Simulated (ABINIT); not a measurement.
TaF3:

```
Ta F
1.0
     3.90120    0.00000    0.00000
     0.00000    3.90120    0.00000
     0.00000    0.00000    3.90120
Ta F
1 3
Direct
  0.00000 0.00000 0.00000
  0.00000 0.00000 0.50000
  0.00000 0.50000 0.00000
  0.50000 0.00000 0.00000
```

- Program: ABINIT 10.8.3 (patched build)
- Task: relaxation of cell and atoms
- Functional: PBE
- Potentials or basis: PseudoDojo NC SR PBE v0.4.1 standard
- Cutoff: 1143 eV
- k mesh: 5 × 5 × 5
- Occupations: fermi-dirac, width 0.05 eV
- Spin: no spin polarisation

At the start: pressure 24.7 GPa; volume 14.84 Å³/atom.

Where does the relaxation end?

Over 5 steps the energy falls by 173.4 meV/atom and the volume is 17.46 Å³/atom (+17.6 %); space group Pm-3m (No. 221, to 0.05 Å).

Step by step:
```
step  energy change (eV)  largest force (eV/Å)  pressure (GPa)  volume (Å³)
   1              0.0000                0.0000           24.68        59.37
   2             -0.5037                0.0000           11.25        63.97
   3             -0.6864                0.0000            1.90        68.63
   4             -0.6934                0.0000            0.22        69.69
   5             -0.6935                0.0000            0.01        69.84
```

Final structure:
```xyz
4
Lattice="4.1181 0.0000 0.0000 0.0000 4.1181 0.0000 0.0000 0.0000 4.1181" Properties=species:S:1:pos:R:3 pbc="T T T"
Ta    0.0000    0.0000    0.0000
F     0.0000    0.0000    2.0590
F     0.0000    2.0590    0.0000
F     2.0590    0.0000    0.0000
```

Caveat: the volume moved by over 15 %; the volume moved by +18 % from the deposited cell, more than functionals usually miss.

Timing: the PBE cell relaxation behind this (4 atoms in its input) took 6.4 min on one thread of Intel Xeon Platinum 8259CL (Skylake/Cascade Lake). Launch command: `abinit run.abi > log 2>&1`. The host was shared with other jobs.
